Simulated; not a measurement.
# MoS2: stress in a strained cell

MoS2 is deformed so: equal xx and yy strain of +1 %. What stress and forces result, by LAPW, PAW and all-electron datasets made for the crystal?

Computed with an electronic-structure code (DFT LDA, scalar-relativistic, unless a step's input says otherwise).

## 1. The system as given

Symmetry: P6_3/mmc, No. 194, hexagonal system. The conventional cell has a = 3.161 Å, b = 3.161 Å, c = 12.295 Å, α = 90.00°, β = 90.00°, γ = 120.00°. Mo (site symmetry -6m2) is surrounded by 6 S at 2.37 Å. S (site symmetry 3m) has 3 Mo at 2.37 Å as nearest neighbours.

As a file:

```
Mo S
1.0
     3.16100    0.00000    0.00000
    -1.58050    2.73751    0.00000
     0.00000    0.00000   12.29500
Mo S
2 4
Cartesian
  0.0000 1.8250 3.0737
  1.5805 0.9125 9.2212
  0.0000 1.8250 7.7151
  1.5805 0.9125 1.5676
  0.0000 1.8250 10.7274
  1.5805 0.9125 4.5799
```

Atoms are numbered in the order of the input: Mo1, Mo2, S3, S4, S5, S6.

## 2. After the deformation

Space group P6_3/mmc before, P6_3/mmc after.

## 3. Full-potential LAPW

input.yaml reads:

```yaml
crystal:
  lattice:
    - [3.1926116176, 0.0, 0.0]
    - [-1.5963058088, 2.7648827653, 0.0]
    - [0.0, 0.0, 12.295]
  atoms:
    - { symbol: Mo, position: [0.3333333333, 0.6666666667, 0.25] }
    - { symbol: Mo, position: [0.6666666667, 0.3333333333, 0.75] }
    - { symbol: S, position: [0.3333333333, 0.6666666667, 0.6275] }
    - { symbol: S, position: [0.6666666667, 0.3333333333, 0.1275] }
    - { symbol: S, position: [0.3333333333, 0.6666666667, 0.8725] }
    - { symbol: S, position: [0.6666666667, 0.3333333333, 0.3725] }
kpoints:
  mp_grid: { grid: [10, 10, 3] }
  band_path:
    path:
      - [0.0, 0.0, 0.0]
      - [0.5, 0.0, 0.0]
      - [0.3333333333, 0.3333333333, 0.0]
      - [0.0, 0.0, 0.0]
      - [0.0, 0.0, 0.5]
      - [0.5, 0.0, 0.5]
      - [0.3333333333, 0.3333333333, 0.5]
      - [0.0, 0.0, 0.5]
      - [0.5, 0.0, 0.5]
    npoints: 5
scf:
  occupations: { method: fermi_dirac, width: 0.03 }
hamiltonian:
  xc: lda
  pseudopotentials: { kind: all_electron, lapw: { basis_error: 0.001 } }
output:
  forces: true
  stress: true
  eigenvalues: true
```

Started as:

```console
> dft run input.yaml --threads 2 --pin off --max-ram 8192MiB --backend cpu --events-out ev --progress --plain --runs-dir out
```

Output (excerpt; [...] marks lines left out):

```text
LAPW: plane waves up to 8.390 Å⁻¹, error target 1.0e-3 eV per atom; small_component_spin mean_spin; S in spheres of 1.059 Å, 14 of its electrons in bands, Dirac shells []; Mo in spheres of 1.321 Å, 30 of its electrons in bands, Dirac shells []
[...]
Pseudopotentials: kind: all_electron
Pseudopotential: Mo, LAPW, valence charge 30, Koelling and Harmon's equation, gaussian nucleus
Pseudopotential: S, LAPW, valence charge 14, Koelling and Harmon's equation, gaussian nucleus
Functional definition: SPW92
[...]
Crystal: 6 atoms, lattice volume = 108.530 Å³
Basis set: ecut = 268.17152575205614 eV, 1095 PW (Γ), exchange–correlation at level 2
Bands: 70, of which v1, the nominal top of the filled ones, is band 58 counted from 1 (57 counted from 0)
Symmetry: 24 space group operations
Space group: P63/mmc (ITA 194), of the structure as read, at distance tolerance 4.8e-5 Å
k-points: 28 of 300
[...]
SCF iter   1: F=—  HF=-263459.160465 eV  |F-HF|=—  |Δ(HF+E_count)|=         —  Δρ=6.39e-2  dr2=5.97e0  ethr=5.15e-3  ⟨swp⟩=2.0  Hψ=13045  notcnv=0
[...]
the basis was enlarged: its passes take 3.0 MiB over the memory plan, 2 of 2 planned eigensolver slots
[...]
SCF iter  10: F=-263456.348924 eV  HF=-263456.348924 eV  |F-HF|=0.00e0  |Δ(HF+E_count)|=   3.29e-8  Δρ=2.95e-6  dr2=1.02e-8  ethr=1.33e-10  ⟨swp⟩=3.0  Hψ=5582  notcnv=0
[...]
NSCF: frozen V_eff on 41 k-points
SCF converged after 10 iterations
Free energy (F): -263456.348924 eV
[...]
E sigma→0 (E₀):  -263456.348924 eV
Entropy (-TS):   -0.000000 eV (-0.000 meV/atom)
Fermi energy:    12.277236 eV
[...]
--- Forces (eV/Å), atoms counted from 1 ---
  atom   1  Mo     0.00000000    -0.00000000     0.00000000
  atom   2  Mo    -0.00000000     0.00000000     0.00000000
  atom   3  S      0.00000000     0.00000000    -0.52622758
  atom   4  S      0.00000000    -0.00000000    -0.52622758
  atom   5  S      0.00000000     0.00000000     0.52622758
  atom   6  S     -0.00000000    -0.00000000     0.52622758
[...]
--- Stress (GPa, compression-positive) ---
       -4.590411       0.000000       0.000000
        0.000000      -4.590411       0.000000
        0.000000       0.000000       3.535595
  P = ⅓ Tr σ = -1.8817 GPa (-18.817 kbar)
--- Band table (eV; the first three rows and the last of 28) ---
[...]
```

Wall time 28 s (2 threads of Intel Xeon Platinum 8488C (Sapphire Rapids), shared host); peak memory 0.65 GiB.

This run gives: pressure -1.88 GPa; gap 0.55 eV, indirect from Γ to K; largest force 0.526 eV/Å.

## 4. PAW with frozen cores

Edit input.yaml of step 3 so:

```diff
@@ -14,14 +14,2 @@
   mp_grid: { grid: [10, 10, 3] }
-  band_path:
-    path:
-      - [0.0, 0.0, 0.0]
-      - [0.5, 0.0, 0.0]
-      - [0.3333333333, 0.3333333333, 0.0]
-      - [0.0, 0.0, 0.0]
-      - [0.0, 0.0, 0.5]
-      - [0.5, 0.0, 0.5]
-      - [0.3333333333, 0.3333333333, 0.5]
-      - [0.0, 0.0, 0.5]
-      - [0.5, 0.0, 0.5]
-    npoints: 5
 scf:
@@ -30,3 +18,3 @@
   xc: lda
-  pseudopotentials: { kind: all_electron, lapw: { basis_error: 0.001 } }
+  pseudopotentials: { kind: paw }
 output:
@@ -35 +23,2 @@
   eigenvalues: true
+  efg: { contact_densities: true }
```

Started as:

```console
> dft run input.yaml --threads 2 --pin off --max-ram 8192MiB --backend cpu --events-out ev --progress --plain --runs-dir out
```

Output:

```text
Mo: output.efg is read without spin–orbit coupling, which moves field gradients at and beside such atoms by some per cent and up to a factor of two; PAW files take it under magnetization.noncollinear and magnetization.spin_orbit
Engine: dft
Pseudopotentials: kind: paw
Pseudopotential: Mo, paw, valence charge 14, recommended cutoff 420 eV (normal)
Pseudopotential: S, paw, valence charge 6, recommended cutoff 420 eV (normal)
[... 1 set-up line as earlier in the session ...]
  exchange = slater_x
  correlation = pw_c
Crystal: 6 atoms, lattice volume = 108.530 Å³
Basis set: ecut = 420 eV, 2129 PW (Γ)
Bands: 32, of which v1, the nominal top of the filled ones, is band 26 counted from 1 (25 counted from 0)
[... 2 set-up lines as earlier in the session ...]
k-points: 28 of 300
Non-local potential: Mo, projectors of the file, l = 0: 3, l = 1: 2, l = 2: 2, l = 3: 1
Non-local potential: S, projectors of the file, l = 0: 2, l = 1: 2, l = 2: 2
PAW form: soft (Blöchl's): semilocal exchange-correlation on the pseudo side does not see the compensation charge
PAW frozen core: Mo, regenerated for the run's functional, and the local potential with it (the file was generated under x = pbe(κ = 0.804, μ = 0.2195149727645171), c = pbe(β = 0.06672455060314922))
PAW frozen core: S, regenerated for the run's functional, and the local potential with it (the file was generated under x = pbe(κ = 0.804, μ = 0.2195149727645171), c = pbe(β = 0.06672455060314922))
PAW one-centre angular grid: Mo, 590 points (default); XC on 64 Gauss nodes
PAW one-centre angular grid: S, 110 points (default); XC on 64 Gauss nodes
Initial density: superposition of atomic densities (neutral atoms: chi_scale 0, normalization atom), corrected by the library's trained network
Initial wavefunctions: pseudopotential atomic-orbital guess
Functional: x = slater, c = lda
SCF iter   1: F=—  HF=-13169.650123 eV  |F-HF|=—  |Δ(HF+E_count)|=         —  Δρ=7.70e-3  dr2=3.58e-2  ethr=1.77e-3  ⟨swp⟩=7.0  Hψ=3954  notcnv=0
preconditioner: auto → Resta (q_TF=auto, 2.413 Å⁻¹)  ε∞=8.5  [insulator: Δε(μ)=0.679 eV  Ē_g=7.792 eV  σ=0.030 eV  W_gap=1.00  n_scr=26 (ndim 8)  ℏωp=21.4 eV  f_vac=0.026  D(μ)=0.00/eV (n_scr^D=0)  ε∞_Penn≈8.5]
SCF iter   2: F=—  HF=-13169.649764 eV  |F-HF|=—  |Δ(HF+E_count)|=   3.59e-4  Δρ=4.17e-3  dr2=7.15e-3  ethr=6.88e-5  ⟨swp⟩=2.8  Hψ=1715  notcnv=0  defer=37
SCF iter   3: F=—  HF=-13169.649964 eV  |F-HF|=—  |Δ(HF+E_count)|=   2.01e-4  Δρ=2.00e-3  dr2=2.08e-3  ethr=1.37e-5  ⟨swp⟩=1.6  Hψ=920  notcnv=0  defer=37
SCF iter   4: F=—  HF=-13169.649974 eV  |F-HF|=—  |Δ(HF+E_count)|=   9.33e-6  Δρ=2.09e-4  dr2=1.52e-4  ethr=4.01e-6  ⟨swp⟩=2.7  Hψ=1324  notcnv=0  defer=37
SCF iter   5: F=—  HF=-13169.649965 eV  |F-HF|=—  |Δ(HF+E_count)|=   8.75e-6  Δρ=5.20e-5  dr2=3.37e-6  ethr=2.93e-7  ⟨swp⟩=2.0  Hψ=1221  notcnv=0  defer=37
SCF iter   6: F=—  HF=-13169.649966 eV  |F-HF|=—  |Δ(HF+E_count)|=   7.51e-7  Δρ=1.40e-5  dr2=3.18e-7  ethr=6.48e-9  ⟨swp⟩=2.0  Hψ=1291  notcnv=0  defer=37
SCF iter   7: F=-13169.649966 eV  HF=-13169.649966 eV  |F-HF|=1.82e-9  |Δ(HF+E_count)|=   9.76e-8  Δρ=3.01e-6  dr2=1.06e-8  ethr=1.92e-10  ⟨swp⟩=7.6  Hψ=3472  notcnv=0
SCF 1 converged in 7 iterations: F = -13169.649966 eV  dr2 = 1.06e-8
SCF converged after 7 iterations
Free energy (F): -13169.649966 eV
Harris-Foulkes:  -13169.649966 eV  (|F-HF|=1.82e-9)
Internal energy: -13169.649965 eV  (E = F + TS)
E sigma→0 (E₀):  -13169.649966 eV
Entropy (-TS):   -0.000000 eV (-0.000 meV/atom)
Fermi energy:    10.970374 eV
--- Per-component energies (eV) ---
  E_band       = -336.682132
  E_kinetic    = 1316.967057
  E_local      = -4092.278264  (includes V_loc(G=0)·N_el)
  E_nonlocal   = 412.711012
  E_hartree    = 1577.007503
  E_xc         = -752.596525
  E_vxc        = -811.795307  (∫ρ·V_xc dr)
  E_paw        = -8453.699491  (= ΣΔE_a)
  E_vpaw       = -316.304536  (= ΣTr[D̂ρ^β])
  E_aug_tail   = 0.000045  (compensation charges beyond the density's cutoff)
  E_ewald      = -3179.319725
  E_core_change = 1.558423  (= ΣΔE_core)
  E_smearing   = -0.000000  (= −TS)
  E_closure    = -0.000000  (closes the sum)
  Σ components = -13169.649966   (vs F -13169.649966, Δ=0.00e0)
--- Forces (eV/Å), atoms counted from 1 ---
  atom   1  Mo     0.00000000     0.00000000     0.00000000
  atom   2  Mo     0.00000000     0.00000000     0.00000000
  atom   3  S     -0.00000000    -0.00000000    -0.52133122
  atom   4  S     -0.00000000     0.00000000    -0.52133122
  atom   5  S      0.00000000    -0.00000000     0.52133122
  atom   6  S     -0.00000000     0.00000000     0.52133122
  max |Σ_I F_I| component: 4.63e-18 eV/Å
--- Stress (GPa, compression-positive) ---
       -4.644050      -0.000000       0.000000
        0.000000      -4.644050       0.000000
        0.000000       0.000000       3.484676
  P = ⅓ Tr σ = -1.9345 GPa (-19.345 kbar)
--- PAW observables at the nuclei: V_zz in 10²¹ V/m², potentials from the cell's mean, atoms counted from 1 ---
  atom   1  Mo V_zz =    -9.345124   η = 0.0000   by run symmetry: allowed
            electrostatic potential = -6351.147482 V   contact ρ = 592713.120218 e/Å³
  atom   2  Mo V_zz =    -9.345124   η = 0.0000   by run symmetry: allowed
            electrostatic potential = -6351.147482 V   contact ρ = 592713.120218 e/Å³
  atom   3  S  V_zz =    -6.301629   η = 0.0000   by run symmetry: allowed
            electrostatic potential = -1636.639366 V   contact ρ = 19607.487566 e/Å³
  atom   4  S  V_zz =    -6.301629   η = 0.0000   by run symmetry: allowed
            electrostatic potential = -1636.639366 V   contact ρ = 19607.487566 e/Å³
  atom   5  S  V_zz =    -6.301629   η = 0.0000   by run symmetry: allowed
            electrostatic potential = -1636.639366 V   contact ρ = 19607.487566 e/Å³
  atom   6  S  V_zz =    -6.301629   η = 0.0000   by run symmetry: allowed
            electrostatic potential = -1636.639366 V   contact ρ = 19607.487566 e/Å³
--- Band table (eV; the first three rows and the last of 28) ---
  k-point 0: bands = ["-50.9303", "-50.9303", "-25.1431", "-25.1430", "-24.9506", "-24.9506", "-24.9506", "-24.9506", "-4.5342", "-4.3241", "-3.0963", "-2.7181", "3.5381", "4.4781", "6.8202", "6.8202", "6.8303", "6.8303", "7.2049", "8.0029", "8.0029", "8.0403", "8.0403", "9.4073", "9.5387", "10.6650", "12.5139", "12.5139", "12.5291", "12.5291", "12.8535", "12.8535"]
  k-point 1: bands = ["-50.9303", "-50.9303", "-25.1431", "-25.1431", "-24.9506", "-24.9506", "-24.9506", "-24.9506", "-4.4894", "-4.3859", "-2.9945", "-2.8070", "3.7324", "4.1884", "6.8227", "6.8227", "6.8277", "6.8277", "7.6463", "8.0122", "8.0122", "8.0309", "8.0309", "8.5537", "10.1649", "10.5482", "12.5154", "12.5154", "12.5225", "12.5225", "12.8938", "12.8938"]
  k-point 2: bands = ["-50.9268", "-50.9268", "-25.1358", "-25.1357", "-24.9878", "-24.9878", "-24.9590", "-24.9590", "-4.3846", "-4.1764", "-3.0357", "-2.6749", "3.7001", "4.6315", "6.5173", "6.5370", "6.7873", "6.9751", "6.9912", "7.5570", "7.7743", "7.8169", "8.3067", "9.5249", "9.5429", "10.3349", "12.3410", "12.4199", "12.5364", "12.6639", "12.7583", "12.7627"]
  k-point 27: bands = ["-50.8888", "-50.8888", "-25.2536", "-25.2536", "-25.1663", "-25.1663", "-25.0574", "-25.0574", "-2.3559", "-2.3366", "-2.1535", "-2.1334", "4.2250", "4.2901", "4.7770", "4.8563", "5.8020", "5.8569", "6.0778", "6.1774", "6.8284", "6.9888", "7.8322", "7.9878", "9.4892", "9.5530", "11.3763", "11.3930", "12.7279", "13.0602", "13.3009", "13.3279"]
```

It took 2.6 s on 2 threads of Intel Xeon Platinum 8488C (Sapphire Rapids), shared host; peak memory 0.48 GiB.

Result: pressure -1.93 GPa; gap on the k mesh 0.70 eV; largest force 0.521 eV/Å; Vzz Mo1 -9.35 (η = 0.00), S3 -6.30 (η = 0.00) (10²¹ V/m²).

[end of part 1 of 2]
